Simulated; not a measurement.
# C₈H₆O: single points with varied inputs, part 2 of 2

Gaussian basis; the settings change from run to run.

## 6. BLYP/cc-pVTZ-DK

Set apart from the defaults: charge +1, multiplicity 2, finite nuclei, high accuracy, the search for lower states set to off.

The input, in.yaml:

```yaml
crystal:
  periodic: [false, false, false]
  atoms:
    - {symbol: C, position_ang: [-0.848953, -1.755983, 0.570534]}
    - {symbol: C, position_ang: [0.537137, -1.945255, 0.579493]}
    - {symbol: C, position_ang: [1.405712, -0.923730, 0.234332]}
    - {symbol: C, position_ang: [0.828113, 0.280971, -0.115890]}
    - {symbol: O, position_ang: [1.491025, 1.406019, -0.485570]}
    - {symbol: C, position_ang: [0.536783, 2.340984, -0.739631]}
    - {symbol: C, position_ang: [-0.710868, 1.867534, -0.549323]}
    - {symbol: C, position_ang: [-0.552635, 0.502353, -0.135003]}
    - {symbol: C, position_ang: [-1.407082, -0.541987, 0.216719]}
    - {symbol: H, position_ang: [-1.495244, -2.580724, 0.847313]}
    - {symbol: H, position_ang: [0.939438, -2.910817, 0.862406]}
    - {symbol: H, position_ang: [2.480394, -1.055203, 0.236678]}
    - {symbol: H, position_ang: [0.907014, 3.304927, -1.049466]}
    - {symbol: H, position_ang: [-1.628459, 2.417205, -0.685747]}
    - {symbol: H, position_ang: [-2.482362, -0.406286, 0.213156]}
basis:
  gaussian: {orbitals: cc-pVTZ-DK, nuclear_model: gaussian}
total_charge: 1
magnetization: {spin_polarized: true, initial_magnetization: 1}
hamiltonian: {xc: {name: BLYP}}
accuracy: high
scf: {lower_state_search: off}
```

Run with:

```bash
$ dft run in.yaml --threads 2 --pin off --events-out ev --progress --plain --max-ram 32768MiB --backend cuda --devices 0, --max-vram 18GiB
```

The log of the run, shortened:

```text
Functional definition: BLYP
  name "BLYP"
  cite "Becke, Phys. Rev. A 38, 3098 (1988) doi:10.1103/PhysRevA.38.3098"
  cite "Lee, Yang & Parr, Phys. Rev. B 37, 785 (1988) doi:10.1103/PhysRevB.37.785"
[...]
6413 factors; integrals over basis functions are off by at most 6.9e-8 eV
[...]
mean field -10436.87677611 eV, -383.5481471529 hartree, gradient 8.2e-8 eV, S^2 0.754354; 0 other end points of the search recorded, 0 dependent functions left out
reference -10436.87684311 eV, -383.5481496149 hartree; 31, 30 occupied and 323, 324 virtual orbitals, 6413 factors
Total energy: -10436.87684311 eV, -383.5481496149 hartree
Relativity: scalar
Checks for a lower state left out: stability, starts, cluster_reference, orbital_swaps, neighbouring_geometries, increment
```

Run time: 13 s. Hardware: 1 × H100 (card shared with other runs) with 2 threads of AMD EPYC 7R13, shared host; peak host memory 1.5 GiB.

⟨S²⟩ 0.754.

## 7. revPBE/cc-pVDZ

Set apart from the defaults: D3(BJ) dispersion, relativity set to none.

Changes to in.yaml since step 6:

```diff
@@ -19,7 +19,3 @@
 basis:
-  gaussian: {orbitals: cc-pVTZ-DK, nuclear_model: gaussian}
-total_charge: 1
-magnetization: {spin_polarized: true, initial_magnetization: 1}
-hamiltonian: {xc: {name: BLYP}}
-accuracy: high
-scf: {lower_state_search: off}
+  gaussian: {orbitals: cc-pVDZ}
+hamiltonian: {xc: {name: revPBE}, dispersion: d3bj, pseudopotentials: {relativity: none}}
```

Run with:

```bash
$ dft run in.yaml --threads 2 --pin off --events-out ev --progress --plain --max-ram 32768MiB --backend cpu
```

The log of the run:

```text
Functional definition: revPBE
  name "revPBE"
  cite "Zhang & Yang, Phys. Rev. Lett. 80, 890 (1998) doi:10.1103/PhysRevLett.80.890"
  cite "Perdew, Burke & Ernzerhof, Phys. Rev. Lett. 77, 3865 (1996) doi:10.1103/PhysRevLett.77.3865"
  parameter kappa = 1.245
  parameter beta = 0.06672455060314922
  exchange = pbe_x(kappa = kappa, mu = beta*pi^2/3)
  correlation = pbe_c(beta = beta)
1923 factors; their error is unknown
mean field evaluation 1: about -10426.7314 eV, gradient 6.4e1 eV
mean field evaluation 2: about -10413.9713 eV, gradient 9.5e1 eV
mean field evaluation 4: about -10438.1685 eV, gradient 8.7e0 eV
mean field evaluation 8: about -10438.3458 eV, gradient 1.1e-1 eV
mean field evaluation 16: about -10438.2585 eV, gradient 1.6e-3 eV
mean field -10438.25846644 eV, -383.5989233359 hartree, gradient 3.1e-5 eV, S^2 0.000000; 0 other end points of the search recorded, 0 dependent functions left out
reference -10438.25850778 eV, -383.5989248552 hartree; 31, 31 occupied and 125, 125 virtual orbitals, 1923 factors
Total energy: -10439.34605294 eV, -383.6388914026 hartree
```

Run time: 2.4 s. Hardware: 2 threads of AMD EPYC 7R13, shared host; peak memory 0.26 GiB.

## 8. B2PLYP/aug-cc-pVDZ

Set apart from the defaults: multiplicity 3, high accuracy, the search for lower states set to off.

Changes to in.yaml since step 7:

```diff
@@ -19,3 +19,6 @@
 basis:
-  gaussian: {orbitals: cc-pVDZ}
-hamiltonian: {xc: {name: revPBE}, dispersion: d3bj, pseudopotentials: {relativity: none}}
+  gaussian: {orbitals: aug-cc-pVDZ}
+magnetization: {spin_polarized: true, initial_magnetization: 2}
+hamiltonian: {xc: {name: B2PLYP}}
+accuracy: high
+scf: {lower_state_search: off}
```

Launched as before.

The log of the run, shortened:

```text
Functional definition: B2PLYP
  name "B2PLYP"
  cite "Grimme, J. Chem. Phys. 124, 034108 (2006) doi:10.1063/1.2148954"
  cite "Becke, Phys. Rev. A 38, 3098 (1988) doi:10.1103/PhysRevA.38.3098"
  cite "Lee, Yang & Parr, Phys. Rev. B 37, 785 (1988) doi:10.1103/PhysRevB.37.785"
[...]
4930 factors; integrals over basis functions are off by at most 2.9e-9 eV
[...]
mean field -10415.98774000 eV, -382.7804892350 hartree, gradient 5.4e-8 eV, S^2 2.108148; 0 other end points of the search recorded, 0 dependent functions left out
9 core orbitals not correlated: weight in the atoms' cores, before any rotation towards them, 1.000 or more for the frozen orbitals, at most 0.000 for the correlated occupied ones
reference -10415.98777408 eV, -382.7804904875 hartree; 23, 21 occupied and 229, 231 virtual orbitals, 4930 factors
second order -41.08756762 eV of doubles, -0.00000000 eV of singles
Total energy: -10427.08141734 eV, -383.1881743577 hartree
Checks for a lower state left out: stability, starts, cluster_reference, orbital_swaps, neighbouring_geometries, increment
```

Wall time 75 s (2 threads of AMD EPYC 7R13, shared host); peak memory 2.4 GiB.

⟨S²⟩ 2.108. The spin excess of 0.11 shows a contaminated determinant.

## 9. B2PLYP/cc-pVDZ

Options: multiplicity 3, a grid of angular degree 47, high accuracy.

Changes to in.yaml since step 8:

```diff
@@ -19,3 +19,3 @@
 basis:
-  gaussian: {orbitals: aug-cc-pVDZ}
+  gaussian: {orbitals: cc-pVDZ, final_grid: {core_spheres: 20, valence_spheres: 16, degree: 47}}
 magnetization: {spin_polarized: true, initial_magnetization: 2}
@@ -23,2 +23 @@
 accuracy: high
-scf: {lower_state_search: off}
```

The command is unchanged.

The log of the run, shortened:

```text
Functional definition: B2PLYP
  name "B2PLYP"
  cite "Grimme, J. Chem. Phys. 124, 034108 (2006) doi:10.1063/1.2148954"
  cite "Becke, Phys. Rev. A 38, 3098 (1988) doi:10.1103/PhysRevA.38.3098"
  cite "Lee, Yang & Parr, Phys. Rev. B 37, 785 (1988) doi:10.1103/PhysRevB.37.785"
[...]
3758 factors; integrals over basis functions are off by at most 6.9e-9 eV
[...]
mean field -10415.49673212 eV, -382.7624450282 hartree, gradient 6.5e-8 eV, S^2 2.112769; 4 other end points of the search recorded, 0 dependent functions left out
9 core orbitals not correlated: weight in the atoms' cores, before any rotation towards them, 1.000 or more for the frozen orbitals, at most 0.000 for the correlated occupied ones
reference -10415.49676194 eV, -382.7624461239 hartree; 23, 21 occupied and 124, 126 virtual orbitals, 3758 factors
second order -39.44745007 eV of doubles, -0.00000000 eV of singles
Total energy: -10426.14757345 eV, -383.1538562278 hartree
```

It took 40 s on 2 threads of AMD EPYC 7R13, shared host; peak memory 1.2 GiB.

⟨S²⟩ 2.113. The spin excess of 0.11 shows a contaminated determinant.

## 10. RPBE/cc-pVTZ

Set apart from the defaults: multiplicity 3, atoms shaken by 0.08 Å.

The input, in.yaml:

```yaml
crystal:
  periodic: [false, false, false]
  atoms:
    - {symbol: C, position_ang: [-0.744429, -1.760936, 0.670342]}
    - {symbol: C, position_ang: [0.388202, -1.955877, 0.577230]}
    - {symbol: C, position_ang: [1.219782, -0.897325, 0.164178]}
    - {symbol: C, position_ang: [0.773620, 0.370358, 0.057877]}
    - {symbol: O, position_ang: [1.464399, 1.463245, -0.562640]}
    - {symbol: C, position_ang: [0.556568, 2.407534, -0.807547]}
    - {symbol: C, position_ang: [-0.671953, 1.748936, -0.511410]}
    - {symbol: C, position_ang: [-0.652575, 0.531531, -0.065361]}
    - {symbol: C, position_ang: [-1.480116, -0.475384, 0.093379]}
    - {symbol: H, position_ang: [-1.560359, -2.711453, 0.809776]}
    - {symbol: H, position_ang: [0.852241, -2.850447, 0.812638]}
    - {symbol: H, position_ang: [2.528693, -1.056673, 0.126761]}
    - {symbol: H, position_ang: [0.891960, 3.411667, -1.051677]}
    - {symbol: H, position_ang: [-1.645471, 2.500356, -0.792331]}
    - {symbol: H, position_ang: [-2.562929, -0.426136, 0.293608]}
basis:
  gaussian: {orbitals: cc-pVTZ}
magnetization: {spin_polarized: true, initial_magnetization: 2}
hamiltonian: {xc: {name: RPBE}}
output: {forces: true}
```

Run with:

```bash
$ dft run in.yaml --threads 2 --pin off --events-out ev --progress --plain --max-ram 32768MiB --backend cuda --devices 0, --max-vram 18GiB
```

The log of the run, shortened:

```text
Functional definition: RPBE
  name "RPBE"
  cite "Hammer, Hansen & Nørskov, Phys. Rev. B 59, 7413 (1999) doi:10.1103/PhysRevB.59.7413"
  cite "Perdew, Burke & Ernzerhof, Phys. Rev. Lett. 77, 3865 (1996) doi:10.1103/PhysRevLett.77.3865"
[...]
1839 factors; their error is unknown
[...]
mean field -10436.35651617 eV, -383.5290279526 hartree, gradient 6.3e-5 eV, S^2 2.012931; 5 other end points of the search recorded, 0 dependent functions left out
[...]
reference -10436.35656403 eV, -383.5290297116 hartree; 32, 30 occupied and 322, 324 virtual orbitals, 1839 factors
Total energy: -10436.35656403 eV, -383.5290297116 hartree
Atom 0 at    -0.744429    -1.760936     0.670342 Å, force   -22.273257     0.674951    -0.121836 eV/Å
Atom 1 at     0.388202    -1.955877     0.577230 Å, force    15.593225    -2.055784    -0.870476 eV/Å
[...]
Atom 5 at     0.556568     2.407534    -0.807547 Å, force    -0.249495    -0.441569    -0.069844 eV/Å
Atom 6 at    -0.671953     1.748936    -0.511410 Å, force    -5.848653     9.289539    -3.191239 eV/Å
Atom 7 at    -0.652575     0.531531    -0.065361 Å, force     4.566732     1.835262     0.540143 eV/Å
Atom 8 at    -1.480116    -0.475384     0.093379 Å, force    -2.799752    -6.286417     2.985208 eV/Å
Atom 9 at    -1.560359    -2.711453     0.809776 Å, force     2.059909     2.484284     0.119537 eV/Å
Atom 10 at     0.852241    -2.850447     0.812638 Å, force     1.000772    -1.985582     0.471497 eV/Å
Atom 11 at     2.528693    -1.056673     0.126761 Å, force    -3.854674     0.300216     0.050572 eV/Å
Atom 12 at     0.891960     3.411667    -1.051677 Å, force    -0.202622    -0.093668     0.053325 eV/Å
Atom 13 at    -1.645471     2.500356    -0.792331 Å, force     2.028313    -2.384862     0.801977 eV/Å
Atom 14 at    -2.562929    -0.426136     0.293608 Å, force     0.366089     0.184253    -0.384672 eV/Å
Dipole moment:    -0.094168     0.123462    -0.008485 e Å
```

Wall time 7.5 s (1 × H100 (card shared with other runs) with 2 threads of AMD EPYC 7R13, shared host); peak host memory 0.93 GiB.

Largest force 22.284 eV/Å, dipole 0.75 D, ⟨S²⟩ 2.013.

## 11. All runs side by side

```
              level  charge  multiplicity               geometry  functions  energy (eV)   time
        PBE/cc-pVDZ       0             1                relaxed        156   -10428.282   11 s
PBE-QIDH/def2-mTZVP       0             1  relaxed, point charge        194   -10427.169   26 s
     MP2/def2-mTZVP       1             2   shaken, point charge        194   -10408.999   40 s
    wB97X/def2-TZVP       0             1                relaxed        315   -10441.184    6 s
    BLYP/cc-pVTZ-DK       1             2                relaxed        354   -10436.877   13 s
     revPBE/cc-pVDZ       0             1                relaxed        156   -10439.346  2.4 s
 B2PLYP/aug-cc-pVDZ       0             3                relaxed        261   -10427.081   75 s
     B2PLYP/cc-pVDZ       0             3                relaxed        156   -10426.148   40 s
       RPBE/cc-pVTZ       0             3                 shaken        354   -10436.357  7.5 s
```

## 12. Outcome

What follows sums up all 2 parts.

```
                                         quantity                     value
                                             runs                         9
                                         quickest     revPBE/cc-pVDZ, 2.4 s
                                          slowest  B2PLYP/aug-cc-pVDZ, 75 s
spread of total energies, same state and geometry                   12.9 eV
```

In words: B2PLYP/aug-cc-pVDZ took 31 times as long as revPBE/cc-pVDZ. The jobs differ in tasks and options as well as level. Total energies at one charge and spin differ by 13 eV between levels, so only differences within one level mean anything. At the PBE0-D4/def2-TZVP geometry and in the same state, runs without warnings or point charges leave forces up to 1.08 eV/Å (PBE/cc-pVDZ).
